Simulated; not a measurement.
# C2H6BF: single points with varied inputs, part 2 of 2

Gaussian basis; the settings change from run to run. The steps go on from the part before.

### 7 BHLYP/ANO-RCC-VTZP

This run has charge -1, multiplicity 2, restricted open-shell orbitals, atoms shaken by 0.03 Å, density fitting with def2-universal-jkfit.

Contents of in.yaml:

```yaml
crystal:
  periodic: [false, false, false]
  atoms:
    - {symbol: B, position_ang: [-0.606714, 1.162946, -0.606261]}
    - {symbol: C, position_ang: [-0.086054, -0.306699, -0.533699]}
    - {symbol: C, position_ang: [0.536431, -0.655007, 0.814025]}
    - {symbol: F, position_ang: [-0.969748, -1.241176, -0.906244]}
    - {symbol: H, position_ang: [-1.812244, 1.342611, -0.885410]}
    - {symbol: H, position_ang: [0.113515, 2.108323, -0.331299]}
    - {symbol: H, position_ang: [0.787079, -0.294191, -1.279556]}
    - {symbol: H, position_ang: [0.960391, -1.610972, 0.829907]}
    - {symbol: H, position_ang: [-0.247598, -0.573332, 1.610658]}
    - {symbol: H, position_ang: [1.329086, 0.037003, 1.108084]}
basis:
  gaussian: {orbitals: ANO-RCC-VTZP, fitting: {mean_field: def2-universal-jkfit}}
total_charge: -1
magnetization: {spin_polarized: false, initial_magnetization: 1}
hamiltonian: {xc: {name: BHLYP}}
output: {forces: true}
```

Run with:

```bash
$ dft run in.yaml --threads 2 --pin off --events-out ev --progress --plain --max-ram 4352MiB
```

The log of the run (excerpt; [...] marks lines left out):

```text
Functional definition: BHLYP
  name "BHLYP"
  cite "Becke, J. Chem. Phys. 98, 1372 (1993) doi:10.1063/1.464304"
  cite "Becke, Phys. Rev. A 38, 3098 (1988) doi:10.1103/PhysRevA.38.3098"
  cite "Lee, Yang & Parr, Phys. Rev. B 37, 785 (1988) doi:10.1103/PhysRevB.37.785"
[...]
410 factors; integrals over basis functions are off by at most 9.3e-1 eV
[...]
mean field -5566.75810655 eV, -204.5745871314 hartree, gradient 1.7e-5 eV, S^2 0.750000; 8 other end points of the search recorded, 0 dependent functions left out
[...]
reference -5566.75829547 eV, -204.5745940744 hartree; 17, 16 occupied and 187, 188 virtual orbitals, 410 factors
Total energy: -5566.75829547 eV, -204.5745940744 hartree
Relativity: scalar
Atom 0 at    -0.606714     1.162946    -0.606261 Å, force    -1.616116     0.943466     0.034788 eV/Å
Atom 1 at    -0.086054    -0.306699    -0.533699 Å, force     3.352180     2.324559    -0.242764 eV/Å
Atom 2 at     0.536431    -0.655007     0.814025 Å, force    -1.262038     1.291214     1.053631 eV/Å
Atom 3 at    -0.969748    -1.241176    -0.906244 Å, force    -1.173373    -1.558072    -0.417343 eV/Å
Atom 4 at    -1.812244     1.342611    -0.885410 Å, force     0.981001    -0.005168     0.163106 eV/Å
Atom 5 at     0.113515     2.108323    -0.331299 Å, force    -0.186219    -0.472411    -0.193607 eV/Å
Atom 6 at     0.787079    -0.294191    -1.279556 Å, force    -0.974854    -0.654725     0.703355 eV/Å
Atom 7 at     0.960391    -1.610972     0.829907 Å, force     0.519800    -1.689249    -0.006956 eV/Å
Atom 8 at    -0.247598    -0.573332     1.610658 Å, force     0.731984    -0.193701    -0.710507 eV/Å
Atom 9 at     1.329086     0.037003     1.108084 Å, force    -0.372365     0.014086    -0.383702 eV/Å
Dipole moment:     0.356135    -0.714813    -0.213044 e Å
```

Run time: 13 s. Hardware: 2 threads of Arm Neoverse V2, shared host; peak memory 0.63 GiB.

Largest force 4.087 eV/Å.

### 8 CAM-B3LYP/def2-TZVPD

This run has D4 dispersion, high accuracy, the search for lower states set to off.

Contents of in.yaml:

```yaml
crystal:
  periodic: [false, false, false]
  atoms:
    - {symbol: B, position_ang: [-0.636103, 1.159640, -0.581432]}
    - {symbol: C, position_ang: [-0.035704, -0.272484, -0.508401]}
    - {symbol: C, position_ang: [0.540941, -0.627747, 0.854025]}
    - {symbol: F, position_ang: [-0.942858, -1.268990, -0.879214]}
    - {symbol: H, position_ang: [-1.770901, 1.349280, -0.898075]}
    - {symbol: H, position_ang: [0.082283, 2.079992, -0.319987]}
    - {symbol: H, position_ang: [0.784134, -0.311000, -1.247306]}
    - {symbol: H, position_ang: [0.954336, -1.637585, 0.830794]}
    - {symbol: H, position_ang: [-0.228743, -0.592223, 1.627847]}
    - {symbol: H, position_ang: [1.335615, 0.069917, 1.124748]}
basis:
  gaussian: {orbitals: def2-TZVPD}
hamiltonian: {xc: {name: CAM-B3LYP}, dispersion: d4}
accuracy: high
scf: {lower_state_search: off}
output: {forces: true}
```

Launched as before.

The log of the run (excerpt; [...] marks lines left out):

```text
Functional definition: CAM-B3LYP
  name "CAM-B3LYP"
  cite "Yanai, Tew & Handy, Chem. Phys. Lett. 393, 51 (2004) doi:10.1016/j.cplett.2004.06.011"
  cite "Iikura, Tsuneda, Yanai & Hirao, J. Chem. Phys. 115, 3540 (2001) doi:10.1063/1.1383587"
  cite "Becke, Phys. Rev. A 38, 3098 (1988) doi:10.1103/PhysRevA.38.3098"
  cite "Lee, Yang & Parr, Phys. Rev. B 37, 785 (1988) doi:10.1103/PhysRevB.37.785"
  cite "Vosko, Wilk & Nusair, Can. J. Phys. 58, 1200 (1980) doi:10.1139/p80-159"
[...]
  # Exact exchange under (alpha + beta erf(omega r))/r, Becke's under what is left of 1/r.
[...]
3423 factors; integrals over basis functions are off by at most 4.0e-9 eV
625 factors; integrals over basis functions are off by at most 1.9e-9 eV
[...]
mean field -5564.14853763 eV, -204.4786872427 hartree, gradient 1.5e-8 eV, S^2 0.000000; 0 other end points of the search recorded, 0 dependent functions left out
[...]
Atom 1 at    -0.035704    -0.272484    -0.508401 Å, force     0.248064     0.234242    -0.006996 eV/Å
Atom 2 at     0.540941    -0.627747     0.854025 Å, force     0.016490    -0.047034     0.068849 eV/Å
Atom 3 at    -0.942858    -1.268990    -0.879214 Å, force    -0.129346    -0.121132    -0.045945 eV/Å
Atom 4 at    -1.770901     1.349280    -0.898075 Å, force     0.119686    -0.026177     0.031269 eV/Å
Atom 5 at     0.082283     2.079992    -0.319987 Å, force    -0.072435    -0.102949    -0.025047 eV/Å
Atom 6 at     0.784134    -0.311000    -1.247306 Å, force    -0.087961    -0.020096     0.050424 eV/Å
Atom 7 at     0.954336    -1.637585     0.830794 Å, force    -0.026936     0.063335     0.004329 eV/Å
Atom 8 at    -0.228743    -0.592223     1.627847 Å, force     0.043076    -0.004746    -0.040152 eV/Å
Atom 9 at     1.335615     0.069917     1.124748 Å, force    -0.046049    -0.042391    -0.019779 eV/Å
Dipole moment:     0.312013     0.207552     0.148037 e Å
Checks for a lower state left out: stability, starts, cluster_reference, orbital_swaps, neighbouring_geometries, increment
```

Run time: 16 s. Hardware: 2 threads of Arm Neoverse V2, shared host; peak memory 0.97 GiB.

Largest force 0.341 eV/Å, dipole 1.94 D.

### 9 RPBE/aug-cc-pVTZ

Options: D3(BJ) dispersion, the search for lower states set to off.

in.yaml: that of step 8 with these lines changed.

```diff
@@ -14,5 +14,4 @@
 basis:
-  gaussian: {orbitals: def2-TZVPD}
-hamiltonian: {xc: {name: CAM-B3LYP}, dispersion: d4}
-accuracy: high
+  gaussian: {orbitals: aug-cc-pVTZ}
+hamiltonian: {xc: {name: RPBE}, dispersion: d3bj}
 scf: {lower_state_search: off}
```

Same command.

The log of the run (excerpt; [...] marks lines left out):

```text
Functional definition: RPBE
  name "RPBE"
  cite "Hammer, Hansen & Nørskov, Phys. Rev. B 59, 7413 (1999) doi:10.1103/PhysRevB.59.7413"
  cite "Perdew, Burke & Ernzerhof, Phys. Rev. Lett. 77, 3865 (1996) doi:10.1103/PhysRevLett.77.3865"
[...]
1219 factors; their error is unknown
[...]
mean field -5566.18601266 eV, -204.5535630690 hartree, gradient 1.9e-6 eV, S^2 0.000000; 0 other end points of the search recorded, 0 dependent functions left out
[...]
reference -5566.18607333 eV, -204.5535652985 hartree; 16, 16 occupied and 306, 306 virtual orbitals, 1219 factors
Total energy: -5566.94107208 eV, -204.5813109908 hartree
Atom 0 at    -0.636103     1.159640    -0.581432 Å, force     0.021017     0.087588     0.022540 eV/Å
Atom 1 at    -0.035704    -0.272484    -0.508401 Å, force     0.252964     0.539753     0.045294 eV/Å
Atom 2 at     0.540941    -0.627747     0.854025 Å, force     0.114374     0.003495     0.190661 eV/Å
Atom 3 at    -0.942858    -1.268990    -0.879214 Å, force    -0.630645    -0.718146    -0.290419 eV/Å
Atom 4 at    -1.770901     1.349280    -0.898075 Å, force    -0.142121     0.017700    -0.033610 eV/Å
Atom 5 at     0.082283     2.079992    -0.319987 Å, force     0.090642     0.105829     0.030634 eV/Å
Atom 6 at     0.784134    -0.311000    -1.247306 Å, force     0.211601     0.012618    -0.150565 eV/Å
Atom 7 at     0.954336    -1.637585     0.830794 Å, force     0.090670    -0.215738    -0.010798 eV/Å
Atom 8 at    -0.228743    -0.592223     1.627847 Å, force    -0.165682     0.020952     0.145988 eV/Å
Atom 9 at     1.335615     0.069917     1.124748 Å, force     0.157180     0.145950     0.050274 eV/Å
Dipole moment:     0.296484     0.161747     0.141488 e Å
Checks for a lower state left out: stability, starts, cluster_reference, orbital_swaps, neighbouring_geometries, increment
```

It took 3.3 s on 2 threads of Arm Neoverse V2, shared host; peak memory 0.41 GiB.

Largest force 0.999 eV/Å, dipole 1.76 D.

### 10 PBE-QIDH/6-31G*

This run has atoms shaken by 0.08 Å, density fitting with cc-pVTZ-jkfit, the search for lower states set to off.

Contents of in.yaml:

```yaml
crystal:
  periodic: [false, false, false]
  atoms:
    - {symbol: B, position_ang: [-0.516363, 1.176410, -0.550237]}
    - {symbol: C, position_ang: [0.037544, -0.233420, -0.599824]}
    - {symbol: C, position_ang: [0.572829, -0.595094, 0.968273]}
    - {symbol: F, position_ang: [-0.943766, -1.369521, -0.896492]}
    - {symbol: H, position_ang: [-1.671705, 1.378225, -0.996382]}
    - {symbol: H, position_ang: [0.068009, 1.967155, -0.349100]}
    - {symbol: H, position_ang: [0.755697, -0.212121, -1.138892]}
    - {symbol: H, position_ang: [1.045404, -1.484697, 0.620297]}
    - {symbol: H, position_ang: [-0.178592, -0.650950, 1.616034]}
    - {symbol: H, position_ang: [1.392747, 0.133803, 1.181250]}
basis:
  gaussian: {orbitals: "6-31G*", fitting: {mean_field: cc-pVTZ-jkfit}}
hamiltonian: {xc: {name: PBE-QIDH}}
scf: {lower_state_search: off}
output: {forces: true}
```

The command is unchanged.

The log of the run (excerpt; [...] marks lines left out):

```text
Functional definition: PBE-QIDH
  name "PBE-QIDH"
  cite "Brémond, Sancho-García, Pérez-Jiménez & Adamo, J. Chem. Phys. 141, 031101 (2014) doi:10.1063/1.4890314"
  cite "Perdew, Burke & Ernzerhof, Phys. Rev. Lett. 77, 3865 (1996) doi:10.1103/PhysRevLett.77.3865"
[...]
496 factors; integrals over basis functions are off by at most 1.6e-1 eV
[...]
mean field -5547.03518625 eV, -203.8497831793 hartree, gradient 2.5e-6 eV, S^2 0.000000; 0 other end points of the search recorded, 0 dependent functions left out
4 core orbitals not correlated: weight in the atoms' cores, before any rotation towards them, 1.000 or more for the frozen orbitals, at most 0.000 for the correlated occupied ones
reference -5547.03519282 eV, -203.8497834207 hartree; 12, 12 occupied and 56, 56 virtual orbitals, 496 factors
second order -15.61260789 eV of doubles, -0.00000000 eV of singles
[...]
Atom 1 at     0.037544    -0.233420    -0.599824 Å, force   -10.808950    -1.970161    10.056365 eV/Å
Atom 2 at     0.572829    -0.595094     0.968273 Å, force     3.664765     1.905315    -6.740375 eV/Å
Atom 3 at    -0.943766    -1.369521    -0.896492 Å, force     2.552793     2.892681     0.287658 eV/Å
Atom 4 at    -1.671705     1.378225    -0.996382 Å, force     1.043514    -0.103277     0.857869 eV/Å
Atom 5 at     0.068009     1.967155    -0.349100 Å, force     4.695783     5.934698     1.856205 eV/Å
Atom 6 at     0.755697    -0.212121    -1.138892 Å, force     9.604123    -1.030590    -7.434402 eV/Å
Atom 7 at     1.045404    -1.484697     0.620297 Å, force     0.192401    -1.276640     1.128538 eV/Å
Atom 8 at    -0.178592    -0.650950     1.616034 Å, force    -3.038572    -0.409523     2.817102 eV/Å
Atom 9 at     1.392747     0.133803     1.181250 Å, force    -0.965515    -0.528594     0.291826 eV/Å
Dipole moment:     0.413864     0.261912     0.188999 e Å
Checks for a lower state left out: starts, cluster_reference, orbital_swaps, neighbouring_geometries, increment
```

It took 2.2 s on 2 threads of Arm Neoverse V2, shared host.

Largest force 14.894 eV/Å, dipole 2.52 D.

### 11 All runs side by side

```csv
level,charge,multiplicity,geometry,functions,energy (eV),time
RPA/def2-mTZVP,0,1,relaxed,94,-5556.084,6 s
B3LYP/def2-SVP,0,1,scaled,86,-5552.348,1.1 s
rPW86-PBE/aug-cc-pVTZ,0,1,relaxed,322,-5574.402,22 s
PBE/aug-cc-pVDZ,1,2,relaxed,146,-5547.224,7 s
PBE0/ANO-RCC-VTZP,0,1,shaken,204,-5561.861,8 s
BHLYP/ANO-RCC-VTZP,-1,2,shaken,204,-5566.758,13 s
CAM-B3LYP/def2-TZVPD,0,1,relaxed,205,-5564.261,16 s
RPBE/aug-cc-pVTZ,0,1,relaxed,322,-5566.941,3.3 s
PBE-QIDH/6-31G*,0,1,shaken,72,-5552.239,2.2 s
```

### 12 What came out

What follows sums up all 2 parts.

| quantity | value |
| --- | --- |
| runs | 9 |
| quickest | B3LYP/def2-SVP, 1.1 s |
| slowest | rPW86-PBE/aug-cc-pVTZ, 22 s |
| spread of total energies, same state and geometry | 18.3 eV |
| dipole, same state and geometry | 1.76 to 1.94 D |

Run time spans a factor of 21, from B3LYP/def2-SVP to rPW86-PBE/aug-cc-pVTZ. The jobs differ in tasks and options as well as level. Total energies at one charge and spin differ by 18 eV between levels, so only differences within one level mean anything. At the PBE0-D4/def2-TZVP geometry and in the same state, runs without warnings or point charges leave forces up to 1.00 eV/Å (RPBE/aug-cc-pVTZ), against 14.9 eV/Å where the atoms were moved.
